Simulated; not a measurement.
# CsPbBr3: scans of the energy surface, part 3 of 4

The task, for CsPbBr3: relax the cell, get the zone-centre phonons and push the atoms along a low mode and relax.

DFT PBEsol, scalar-relativistic, plane waves, PAW.

## Step 4: Zero of the scan

input.yaml reads:

```yaml
crystal:
  lattice:
    - [-4.0572464289, 4.0572464289, 5.9540720464]
    - [4.0572464289, -4.0572464289, 5.9540720464]
    - [4.0572464289, 4.0572464289, -5.9540720464]
  atoms:
    - { symbol: Cs, position: [0.75, 0.25, 0.5] }
    - { symbol: Cs, position: [0.25, 0.75, 0.5] }
    - { symbol: Pb, position: [0.0, 0.0, 0.0] }
    - { symbol: Pb, position: [0.5, 0.5, 0.0] }
    - { symbol: Br, position: [0.25, 0.25, 0.0] }
    - { symbol: Br, position: [0.75, 0.75, 0.0] }
    - { symbol: Br, position: [0.6844027349, 0.1844027349, 0.8688054699] }
    - { symbol: Br, position: [0.3155972651, 0.8155972651, 0.1311945301] }
    - { symbol: Br, position: [0.1844027349, 0.3155972651, 0.5] }
    - { symbol: Br, position: [0.8155972651, 0.6844027349, 0.5] }
basis:
  ecutwfc: 420
kpoints:
  mp_grid: { grid: [6, 6, 6] }
hamiltonian:
  xc: pbesol
scf:
  occupations: { method: gaussian, width: 0.05 }
output:
  forces: true
  stress: true
  eigenvalues: true
  write_density: true
  write_potential: true
  elf: true
  volumetric_format: npy
```

The run is started by

```sh
$ dft run input.yaml --threads 2 --pin off --max-ram 5120MiB --backend cpu --events-out ev --progress --plain --runs-dir out
```

What it wrote:

```text
Warning: RAYON_NUM_THREADS=2 ignored (pool sized by the plan → 2); use --threads N
Engine: dft, aarch64-unknown-linux-gnu
Pseudopotentials: kind: paw
Pseudopotential: Cs, paw, valence charge 9, recommended cutoff 420 eV (normal), Cs.paw
Pseudopotential: Pb, paw, valence charge 14, recommended cutoff 420 eV (normal), Pb.paw
Pseudopotential: Br, paw, valence charge 7, recommended cutoff 420 eV (normal), Br.paw
Functional definition: PBEsol
  exchange = pbesol_x
  correlation = pbesol_c
Crystal: 10 atoms, lattice volume = 392.046 Å³
Basis set: ecut = 420 eV, 7663 PW (Γ), exchange–correlation on 120×120×120 points (8 copies of the dense FFT grid, shifted against one another)
Bands: 54, of which v1, the nominal top of the filled ones, is band 44 counted from 1 (43 counted from 0)
Symmetry: 16 space group operations
Space group: I4/mcm (ITA 140), of the structure as read, at distance tolerance 7.3e-5 Å
k-points: 30 of 216
Non-local potential: Cs, projectors of the file, l = 0: 3, l = 1: 2, l = 2: 2, l = 3: 2
Non-local potential: Pb, projectors of the file, l = 0: 2, l = 1: 2, l = 2: 2, l = 3: 2
Non-local potential: Br, projectors of the file, l = 0: 2, l = 1: 2, l = 2: 2
PAW form: soft (Blöchl's): semilocal exchange-correlation on the pseudo side does not see the compensation charge
PAW frozen core: Cs, regenerated for the run's functional, and the local potential with it (the file was generated under x = pbe(κ = 0.804, μ = 0.2195149727645171), c = pbe(β = 0.06672455060314922))
PAW frozen core: Pb, regenerated for the run's functional, and the local potential with it (the file was generated under x = pbe(κ = 0.804, μ = 0.2195149727645171), c = pbe(β = 0.06672455060314922))
PAW frozen core: Br, regenerated for the run's functional, and the local potential with it (the file was generated under x = pbe(κ = 0.804, μ = 0.2195149727645171), c = pbe(β = 0.06672455060314922))
PAW one-centre angular grid: Cs, 194 points (default); XC on 64 Gauss nodes
PAW one-centre angular grid: Pb, 590 points (default); XC on 64 Gauss nodes
PAW one-centre angular grid: Br, 110 points (default); XC on 64 Gauss nodes
Initial density: superposition of atomic densities (neutral atoms: chi_scale 0, normalization atom), corrected by the library's trained network
Initial wavefunctions: pseudopotential atomic-orbital guess
Functional: x = pbesol(κ = 0.804, μ = 0.12345679012345678), c = pbesol(β = 0.046)
SCF iter   1: F=—  HF=-51113.118184 eV  |F-HF|=—  |Δ(HF+E_count)|=         —  Δρ=1.73e-3  dr2=1.88e-2  ethr=1.77e-3  ⟨swp⟩=10.3  Hψ=8497  notcnv=0  defer=29
preconditioner: auto → Resta (q_TF=auto, 2.127 Å⁻¹)  ε∞=2.8  [insulator: Δε(μ)=1.617 eV  Ē_g=12.658 eV  σ=0.050 eV  W_gap=1.00  n_scr=60 (ndim 8)  ℏωp=17.2 eV  f_vac=0.062  D(μ)=0.00/eV (n_scr^D=0)  ε∞_Penn≈2.8]
SCF iter   2: F=—  HF=-51113.116222 eV  |F-HF|=—  |Δ(HF+E_count)|=   1.96e-3  Δρ=8.41e-4  dr2=3.17e-3  ethr=2.14e-5  ⟨swp⟩=2.1  Hψ=2971  notcnv=0  defer=63
SCF iter   3: F=—  HF=-51113.116450 eV  |F-HF|=—  |Δ(HF+E_count)|=   2.28e-4  Δρ=2.63e-4  dr2=2.83e-4  ethr=3.60e-6  ⟨swp⟩=2.6  Hψ=2943  notcnv=0  defer=63
SCF iter   4: F=—  HF=-51113.116553 eV  |F-HF|=—  |Δ(HF+E_count)|=   1.03e-4  Δρ=9.22e-5  dr2=3.54e-5  ethr=3.21e-7  ⟨swp⟩=2.0  Hψ=2418  notcnv=0  defer=63
SCF iter   5: F=—  HF=-51113.116516 eV  |F-HF|=—  |Δ(HF+E_count)|=   3.70e-5  Δρ=1.45e-5  dr2=1.17e-6  ethr=4.02e-8  ⟨swp⟩=2.0  Hψ=2433  notcnv=0  defer=63
SCF iter   6: F=-51113.116518 eV  HF=-51113.116518 eV  |F-HF|=8.48e-8  |Δ(HF+E_count)|=   2.19e-6  Δρ=3.13e-6  dr2=6.38e-8  ethr=1.14e-10  ⟨swp⟩=17.4  Hψ=15552  notcnv=0
SCF 1 converged in 6 iterations: F = -51113.116518 eV  dr2 = 6.38e-8
SCF converged after 6 iterations
Free energy (F): -51113.116518 eV
Harris-Foulkes:  -51113.116518 eV  (|F-HF|=8.48e-8)
Internal energy: -51113.116518 eV  (E = F + TS)
E sigma→0 (E₀):  -51113.116518 eV
Fermi energy:    4.449585 eV
--- Per-component energies (eV) ---
  E_band       = -468.849292
  E_kinetic    = 1659.242534
  E_local      = -5128.836106  (includes V_loc(G=0)·N_el)
  E_nonlocal   = 1190.040251
  E_hartree    = 1863.827827
  E_xc         = -2354.485665
  E_vxc        = -1142.610691  (∫ρ·V_xc dr)
  E_paw        = -43689.847876  (= ΣΔE_a)
  E_vpaw       = -774.347401  (= ΣTr[D̂ρ^β])
  E_aug_tail   = 0.000086  (compensation charges beyond the density's cutoff)
  E_ewald      = -4654.023746
  E_core_change = 0.966175  (= ΣΔE_core)
  E_smearing   = -0.000000  (= −TS)
  E_closure    = 0.000000  (closes the sum)
  Σ components = -51113.116518   (vs F -51113.116518, Δ=0.00e0)
--- Forces (eV/Å), atoms counted from 1 ---
  atom   1  Cs     0.00000000     0.00000000     0.00000000
  atom   2  Cs     0.00000000    -0.00000000     0.00000000
  atom   3  Pb    -0.00000000    -0.00000000     0.00000000
  atom   4  Pb    -0.00000000     0.00000000     0.00000000
  atom   5  Br    -0.00000000    -0.00000000     0.00000000
  atom   6  Br     0.00000000    -0.00000000     0.00000000
  atom   7  Br     0.00009500     0.00009500     0.00000000
  atom   8  Br    -0.00009500    -0.00009500     0.00000000
  atom   9  Br    -0.00009500     0.00009500    -0.00000000
  atom  10  Br     0.00009500    -0.00009500    -0.00000000
  max |Σ_I F_I| component: 1.27e-18 eV/Å
--- Stress (GPa, compression-positive) ---
       -0.006645      -0.000000       0.000000
       -0.000000      -0.006645       0.000000
        0.000000       0.000000       0.006031
  P = ⅓ Tr σ = -0.0024 GPa (-0.024 kbar)
--- Band table (eV; the first three rows and the last of 30) ---
  k-point 0: bands = ["-17.2151", "-17.2101", "-12.9815", "-12.9793", "-12.8927", "-12.8862", "-12.8413", "-12.8413", "-12.8395", "-12.8395", "-12.8358", "-12.8332", "-10.8873", "-10.5319", "-10.5097", "-10.5097", "-10.2578", "-10.2483", "-5.0187", "-4.0992", "-4.0992", "-4.0692", "-4.0274", "-4.0274", "-4.0274", "-3.2924", "-0.3670", "-0.3180", "-0.3180", "1.0385", "1.1158", "1.1158", "1.5765", "1.5935", "1.6077", "1.6551", "1.6551", "1.8788", "1.9280", "1.9280", "1.9900", "2.0987", "2.0987", "3.6265", "5.2726", "5.6010", "5.6010", "7.0817", "8.0289", "8.8507", "8.8507", "8.8921", "8.9143", "9.1255"]
  k-point 1: bands = ["-17.2147", "-17.2104", "-12.9808", "-12.9653", "-12.9049", "-12.8906", "-12.8413", "-12.8411", "-12.8398", "-12.8395", "-12.8355", "-12.8336", "-10.8581", "-10.5333", "-10.5198", "-10.4948", "-10.3054", "-10.2449", "-4.9079", "-4.0896", "-4.0804", "-4.0643", "-4.0294", "-4.0205", "-4.0185", "-3.4920", "-0.3518", "-0.2884", "0.0919", "1.0376", "1.0525", "1.1268", "1.1528", "1.4963", "1.5877", "1.5954", "1.7491", "1.7601", "1.8437", "1.9487", "1.9887", "2.1047", "2.1443", "3.3043", "5.3902", "5.6631", "6.3769", "7.3736", "8.2181", "8.4265", "8.8156", "8.9365", "8.9943", "9.1057"]
  k-point 2: bands = ["-17.2138", "-17.2110", "-12.9804", "-12.9368", "-12.9360", "-12.8910", "-12.8413", "-12.8406", "-12.8403", "-12.8395", "-12.8349", "-12.8342", "-10.7731", "-10.5390", "-10.5362", "-10.4660", "-10.4326", "-10.2341", "-4.6593", "-4.0702", "-4.0548", "-4.0415", "-4.0232", "-4.0105", "-4.0036", "-3.7995", "-0.3203", "-0.2278", "0.2837", "0.7661", "0.8943", "1.1437", "1.2693", "1.4906", "1.5522", "1.5974", "1.7337", "1.7377", "1.7654", "1.7982", "1.9182", "2.1040", "2.1138", "3.0225", "5.6190", "5.8259", "7.0194", "7.6551", "8.2118", "8.6955", "8.8230", "8.8422", "9.1371", "9.2458"]
  k-point 29: bands = ["-17.2127", "-17.2121", "-12.9788", "-12.9534", "-12.9275", "-12.8862", "-12.8406", "-12.8406", "-12.8402", "-12.8402", "-12.8357", "-12.8332", "-10.7118", "-10.5353", "-10.5127", "-10.5127", "-10.4758", "-10.2408", "-4.4732", "-4.0567", "-4.0540", "-4.0540", "-4.0373", "-4.0369", "-4.0369", "-3.8822", "-0.2749", "-0.2749", "-0.1524", "0.7727", "1.0213", "1.3987", "1.3987", "1.4451", "1.4451", "1.5802", "1.6497", "1.6497", "1.6932", "1.9394", "1.9394", "1.9642", "2.5044", "3.0153", "5.9541", "5.9541", "6.1900", "8.2040", "8.5254", "8.5513", "8.9169", "8.9169", "9.2060", "9.2892"]
```

Wall time 25 s (2 threads of Arm Neoverse V2, shared host); peak memory 0.95 GiB.

Axes a, b and c in the maps are those of this run's conventional cell (a, b, c = 8.114, 8.114, 11.908 Å).

Density in a lattice plane of the grid's cell (edges 8.11 and 11.91 Å, at 0.000 of the third edge), which holds Cs and Pb and Br.

Ten even steps from '0' (0.00 e/Å³) to '9' (10.25 e/Å³):
```
3100000000000001
0000000000000000
0000000000000000
1000000111000000
0100000000000001
1000000111000000
0000000000000000
0000000000000000
3100000000000001
9400000000000004
3100000000000001
0000000000000000
0000000000000000
1000000111000000
0100000000000001
1000000111000000
0000000000000000
0000000000000000
3100000000000001
9400000000000004
```
Columns run along the first of these edges and rows up along the second, over one cell in 16 and 20 even steps from the bottom left corner. Atoms in the plane (fractional): Cs at (0.50, 0.75), Cs at (0.50, 0.25), Pb at (0.00, 0.00), Pb at (0.00, 0.50), Br at (0.00, 0.25), Br at (0.00, 0.75).

ELF in the same plane.

Ten even steps from ' ' (0.01) to '@' (0.89):
```
::==--..::====      ====::..--==
--::..                      ..::
##**--      --%%@@%%--      --**
**@@@@++  --@@@@##@@@@--  ++@@@@
  ++@@**  ==@@++  ++@@==  **@@++
**@@@@++  --@@@@##@@@@--  ++@@@@
##**--      --%%@@%%--      --**
--::..                      ..::
::==--..::====      ====::..--==
  ..==..::++++..  ..++++::..==..
::==--..::====      ====::..--==
--::..                      ..::
##**--      --%%@@%%--      --**
**@@@@++  --@@@@##@@@@--  ++@@@@
  ++@@**  ==@@++  ++@@==  **@@++
**@@@@++  --@@@@##@@@@--  ++@@@@
##**--      --%%@@%%--      --**
--::..                      ..::
::==--..::====      ====::..--==
  ..==..::++++..  ..++++::..==..
```
Columns run along the first of these edges and rows up along the second, over one cell in 16 and 20 even steps from the bottom left corner. Atoms in the plane (fractional): Cs at (0.50, 0.75), Cs at (0.50, 0.25), Pb at (0.00, 0.00), Pb at (0.00, 0.50), Br at (0.00, 0.25), Br at (0.00, 0.75).

Both are smooth fields of the valence electrons: close to the nuclei they are not physical.

The highest ELF values outside the cores: 0.90 in the shell around Br, 0.8 Å from Br.

Reference values: F = -51113.1165 eV; pressure 0.00 GPa; largest force 0.000 eV/Å; gap on the mesh 1.65 eV.

## Step 5: Variant: basis.precision f64, eigensolver.kind davidson

input.yaml, as its differences from that of step 4:

```diff
@@ -18,2 +18,3 @@
   ecutwfc: 420
+  precision: f64
 kpoints:
@@ -24,9 +25,6 @@
   occupations: { method: gaussian, width: 0.05 }
+  eigensolver: { kind: davidson }
 output:
   forces: true
+  eigenvalues: true
   stress: true
-  eigenvalues: true
-  write_density: true
-  write_potential: true
-  elf: true
-  volumetric_format: npy
```

The run is started by

```sh
$ dft run input.yaml --threads 2 --pin off --max-ram 5120MiB --backend cpu --events-out ev --progress --plain --runs-dir out
```

What it wrote:

```text
Warning: RAYON_NUM_THREADS=2 ignored (pool sized by the plan → 2); use --threads N
[... 8 set-up lines as earlier in the session ...]
Crystal: 10 atoms, lattice volume = 392.046 Å³
Basis set: ecut = 420 eV, 7663 PW (Γ), exchange–correlation on 120×120×120 points (8 copies of the dense FFT grid, shifted against one another)
Bands: 54, of which v1, the nominal top of the filled ones, is band 44 counted from 1 (43 counted from 0)
[... 2 set-up lines as earlier in the session ...]
k-points: 30 of 216
[... 13 set-up lines as earlier in the session ...]
SCF iter   1: F=—  HF=-51113.114905 eV  |F-HF|=—  |Δ(HF+E_count)|=         —  Δρ=1.77e-3  dr2=1.86e-2  ethr=1.77e-3  ⟨swp⟩=19.5  Hψ=8206  notcnv=19
preconditioner: auto → Resta (q_TF=auto, 2.127 Å⁻¹)  ε∞=2.8  [insulator: Δε(μ)=1.617 eV  Ē_g=12.661 eV  σ=0.050 eV  W_gap=1.00  n_scr=60 (ndim 8)  ℏωp=17.2 eV  f_vac=0.062  D(μ)=0.00/eV (n_scr^D=0)  ε∞_Penn≈2.8]
SCF iter   2: F=—  HF=-51113.115979 eV  |F-HF|=—  |Δ(HF+E_count)|=   1.07e-3  Δρ=7.97e-4  dr2=3.18e-3  ethr=2.11e-5  ⟨swp⟩=7.3  Hψ=5142  notcnv=0  defer=56
iter 3 solved again at ethr=1.86e-7 eV; its pass at ethr=3.61e-6 eV (dr2=1.64e-4 eV) is discarded
SCF iter   3: F=—  HF=-51113.116372 eV  |F-HF|=—  |Δ(HF+E_count)|=   3.92e-4  Δρ=2.12e-4  dr2=1.57e-4  ethr=1.86e-7  ⟨swp⟩=4.5  Hψ=6993  notcnv=0  defer=1
automatic band count: iteration 3 solves 50 bands in place of 54: the levels show a gap, and the empty bands left out lie too high to hold charge; the band table lists the bands solved (type scf.n_extra_bands for more)
SCF iter   4: F=—  HF=-51113.116515 eV  |F-HF|=—  |Δ(HF+E_count)|=   1.43e-4  Δρ=3.54e-5  dr2=5.18e-6  ethr=1.78e-7  ⟨swp⟩=3.0  Hψ=3549  notcnv=0  defer=1
SCF iter   5: F=—  HF=-51113.116516 eV  |F-HF|=—  |Δ(HF+E_count)|=   1.43e-6  Δρ=1.37e-5  dr2=8.09e-7  ethr=5.88e-9  ⟨swp⟩=4.1  Hψ=4058  notcnv=0
SCF iter   6: F=-51113.116518 eV  HF=-51113.116518 eV  |F-HF|=4.73e-8  |Δ(HF+E_count)|=   1.74e-6  Δρ=2.47e-6  dr2=3.30e-8  ethr=9.20e-10  ⟨swp⟩=3.9  Hψ=3753  notcnv=0
SCF 1 converged in 6 iterations: F = -51113.116518 eV  dr2 = 3.30e-8
  Residual-converged pass: ⟨swp⟩=4.0  Hψ=4742  notcnv=0  max |occ|·‖R‖ = 6.0e-6 eV (tolerance 6.7e-6 eV)  dr2=3.57e-8  dr2_onsite=1.86e-9  max |Δocc| = 4.8e-123
SCF converged after 6 iterations
Free energy (F): -51113.116518 eV
Harris-Foulkes:  -51113.116518 eV  (|F-HF|=4.73e-8)
Internal energy: -51113.116518 eV  (E = F + TS)
E sigma→0 (E₀):  -51113.116518 eV
Fermi energy:    4.449560 eV
--- Per-component energies (eV) ---
  E_band       = -468.848943
  E_kinetic    = 1659.239365
  E_local      = -5128.831598  (includes V_loc(G=0)·N_el)
  E_nonlocal   = 1190.037973
  E_hartree    = 1863.827128
  E_xc         = -2354.484094
  E_vxc        = -1142.608953  (∫ρ·V_xc dr)
  E_paw        = -43689.847808  (= ΣΔE_a)
  E_vpaw       = -774.347202  (= ΣTr[D̂ρ^β])
  E_aug_tail   = 0.000086  (compensation charges beyond the density's cutoff)
  E_ewald      = -4654.023746
  E_core_change = 0.966175  (= ΣΔE_core)
  E_smearing   = -0.000000  (= −TS)
  E_closure    = 0.000000  (closes the sum)
  Σ components = -51113.116518   (vs F -51113.116518, Δ=0.00e0)
--- Forces (eV/Å), atoms counted from 1 ---
  atom   1  Cs     0.00000000     0.00000000     0.00000000
  atom   2  Cs    -0.00000000    -0.00000000     0.00000000
  atom   3  Pb    -0.00000000    -0.00000000     0.00000000
  atom   4  Pb    -0.00000000     0.00000000     0.00000000
  atom   5  Br    -0.00000000    -0.00000000     0.00000000
  atom   6  Br    -0.00000000    -0.00000000     0.00000000
  atom   7  Br     0.00010274     0.00010274     0.00000000
  atom   8  Br    -0.00010274    -0.00010274     0.00000000
  atom   9  Br    -0.00010274     0.00010274     0.00000000
  atom  10  Br     0.00010274    -0.00010274     0.00000000
  max |Σ_I F_I| component: 4.88e-19 eV/Å
--- Stress (GPa, compression-positive) ---
       -0.006776       0.000000       0.000000
        0.000000      -0.006776      -0.000000
        0.000000      -0.000000       0.005953
  P = ⅓ Tr σ = -0.0025 GPa (-0.025 kbar)
--- Band table (eV; the first three rows and the last of 30) ---
  k-point 0: bands = ["-17.2150", "-17.2101", "-12.9816", "-12.9794", "-12.8929", "-12.8864", "-12.8415", "-12.8415", "-12.8397", "-12.8397", "-12.8359", "-12.8334", "-10.8873", "-10.5318", "-10.5096", "-10.5096", "-10.2577", "-10.2483", "-5.0187", "-4.0991", "-4.0991", "-4.0691", "-4.0274", "-4.0274", "-4.0274", "-3.2925", "-0.3671", "-0.3180", "-0.3180", "1.0386", "1.1158", "1.1158", "1.5765", "1.5936", "1.6077", "1.6551", "1.6551", "1.8789", "1.9280", "1.9280", "1.9900", "2.0987", "2.0987", "3.6265", "5.2726", "5.6009", "5.6009", "7.0816", "8.0288", "8.8507"]
  k-point 1: bands = ["-17.2146", "-17.2104", "-12.9809", "-12.9655", "-12.9051", "-12.8907", "-12.8415", "-12.8412", "-12.8399", "-12.8397", "-12.8356", "-12.8337", "-10.8580", "-10.5333", "-10.5197", "-10.4947", "-10.3053", "-10.2448", "-4.9079", "-4.0895", "-4.0803", "-4.0642", "-4.0293", "-4.0204", "-4.0185", "-3.4921", "-0.3518", "-0.2884", "0.0920", "1.0376", "1.0525", "1.1269", "1.1529", "1.4964", "1.5877", "1.5955", "1.7491", "1.7602", "1.8438", "1.9488", "1.9888", "2.1048", "2.1444", "3.3043", "5.3901", "5.6630", "6.3768", "7.3735", "8.2181", "8.4265"]
  k-point 2: bands = ["-17.2138", "-17.2110", "-12.9806", "-12.9369", "-12.9361", "-12.8911", "-12.8415", "-12.8407", "-12.8404", "-12.8396", "-12.8350", "-12.8344", "-10.7731", "-10.5389", "-10.5362", "-10.4659", "-10.4325", "-10.2340", "-4.6594", "-4.0701", "-4.0547", "-4.0415", "-4.0231", "-4.0105", "-4.0035", "-3.7995", "-0.3203", "-0.2278", "0.2837", "0.7661", "0.8944", "1.1437", "1.2694", "1.4906", "1.5522", "1.5975", "1.7337", "1.7377", "1.7654", "1.7983", "1.9182", "2.1040", "2.1139", "3.0225", "5.6189", "5.8259", "7.0194", "7.6551", "8.2117", "8.6955"]
  k-point 29: bands = ["-17.2127", "-17.2120", "-12.9789", "-12.9535", "-12.9276", "-12.8864", "-12.8407", "-12.8407", "-12.8404", "-12.8404", "-12.8359", "-12.8334", "-10.7117", "-10.5353", "-10.5126", "-10.5126", "-10.4758", "-10.2407", "-4.4732", "-4.0567", "-4.0540", "-4.0540", "-4.0372", "-4.0368", "-4.0368", "-3.8823", "-0.2748", "-0.2748", "-0.1525", "0.7728", "1.0214", "1.3987", "1.3987", "1.4452", "1.4452", "1.5803", "1.6497", "1.6497", "1.6932", "1.9394", "1.9394", "1.9643", "2.5044", "3.0153", "5.9540", "5.9540", "6.1899", "8.2040", "8.5253", "8.5513"]
```

Run time: 30 s. Hardware: 2 threads of Arm Neoverse V2, shared host; peak memory 0.92 GiB.

```
    run     ending  energy change  pressure (GPa)  gap (eV)  force (eV/Å)  cycles  time
 step 4  converged              0             0.0      1.65          0.00       6  25 s
variant  converged   0.0 meV/atom             0.0      1.65          0.00       6  30 s
```

Energy and cycle count are those of the reference, so the change (arithmetic precision and solver) left the result and the number of cycles as they were.

## Step 6: Zone-centre phonons by finite displacements

input.yaml, as its differences from that of step 4:

```diff
@@ -12,4 +12,4 @@
     - { symbol: Br, position: [0.75, 0.75, 0.0] }
-    - { symbol: Br, position: [0.6844027349, 0.1844027349, 0.8688054699] }
-    - { symbol: Br, position: [0.3155972651, 0.8155972651, 0.1311945301] }
+    - { symbol: Br, position: [0.6844027349, 0.1844027349, 0.8688054698] }
+    - { symbol: Br, position: [0.3155972651, 0.8155972651, 0.1311945302] }
     - { symbol: Br, position: [0.1844027349, 0.3155972651, 0.5] }
@@ -25,8 +25,8 @@
 output:
-  forces: true
-  stress: true
   eigenvalues: true
-  write_density: true
-  write_potential: true
-  elf: true
-  volumetric_format: npy
+phonons:
+  method: fd
+  supercell: [1, 1, 1]
+  amplitude: 0.02
+  eigenvectors: true
+  dielectric: false
```

The run is started by

```sh
$ dft run input.yaml --threads 2 --pin off --max-ram 5120MiB --backend cpu --events-out ev --progress --plain --runs-dir out
```

What it wrote (excerpt; [...] marks lines left out):

```text
Warning: RAYON_NUM_THREADS=2 ignored (pool sized by the plan → 2); use --threads N
[...]
[... 5 set-up lines as earlier in the session ...]
[...]
Crystal: 10 atoms, lattice volume = 392.046 Å³
[...]
  ASR residual per site (eV/Å²): 1.56e-4 1.56e-4 2.55e-4 2.55e-4 3.26e-4 3.26e-4 2.56e-4 2.56e-4 2.56e-4 2.56e-4
  Γ frequencies (cm⁻¹): -13.59 -13.59 0.00 0.00 0.00 22.07 22.07 37.37 37.37 37.63 37.63 39.00 43.61 43.61 47.91 51.24 52.50 59.79 59.79 63.04 70.21 82.55 85.03 85.03 87.02 92.67 92.67 129.80 130.84 155.22
  density of states and harmonic sums: on the 9×9×11 q-mesh, interpolated from the force constants of a 1×1×1 supercell (no non-analytic term)
  largest difference from the sums on the solved wave vectors: F 1.39e0 eV, S 1.79e-3 and C_V 4.02e-4 eV/K
[...]
```

Wall time 6.9 min (2 threads of Arm Neoverse V2, shared host); peak memory 1.9 GiB.

Wavenumbers in cm⁻¹, from the file of eigenvectors (i: imaginary; no LO–TO term): 1: 14i, 2: 14i, 3: 0, 4: 0, 5: 0, 6: 22, 7: 22, 8: 37, 9: 37, 10: 38, 11: 38, 12: 39, 13: 44, 14: 44, 15: 48, 16: 51, 17: 52, 18: 60, 19: 60, 20: 63, 21: 70, 22: 83, 23: 85, 24: 85, 25: 87, 26: 93, 27: 93, 28: 130, 29: 131, 30: 155. Three modes near zero are the rigid translations.

## Step 7: Breaking the symmetry

The atoms are moved along a mode of 14i cm⁻¹:

```
atom  ux (Å)  uy (Å)  uz (Å)
 Cs1  -0.068   0.068   0.000
 Cs2   0.068  -0.068   0.000
 Pb3   0.000   0.000   0.000
 Pb4   0.000   0.000   0.000
 Br5  -0.106  -0.106   0.000
 Br6   0.106   0.106   0.000
 Br7   0.000   0.000   0.000
 Br8   0.000   0.000   0.000
 Br9   0.000   0.000   0.102
Br10   0.000   0.000  -0.102
```

(Continued in part 4 of 4.)
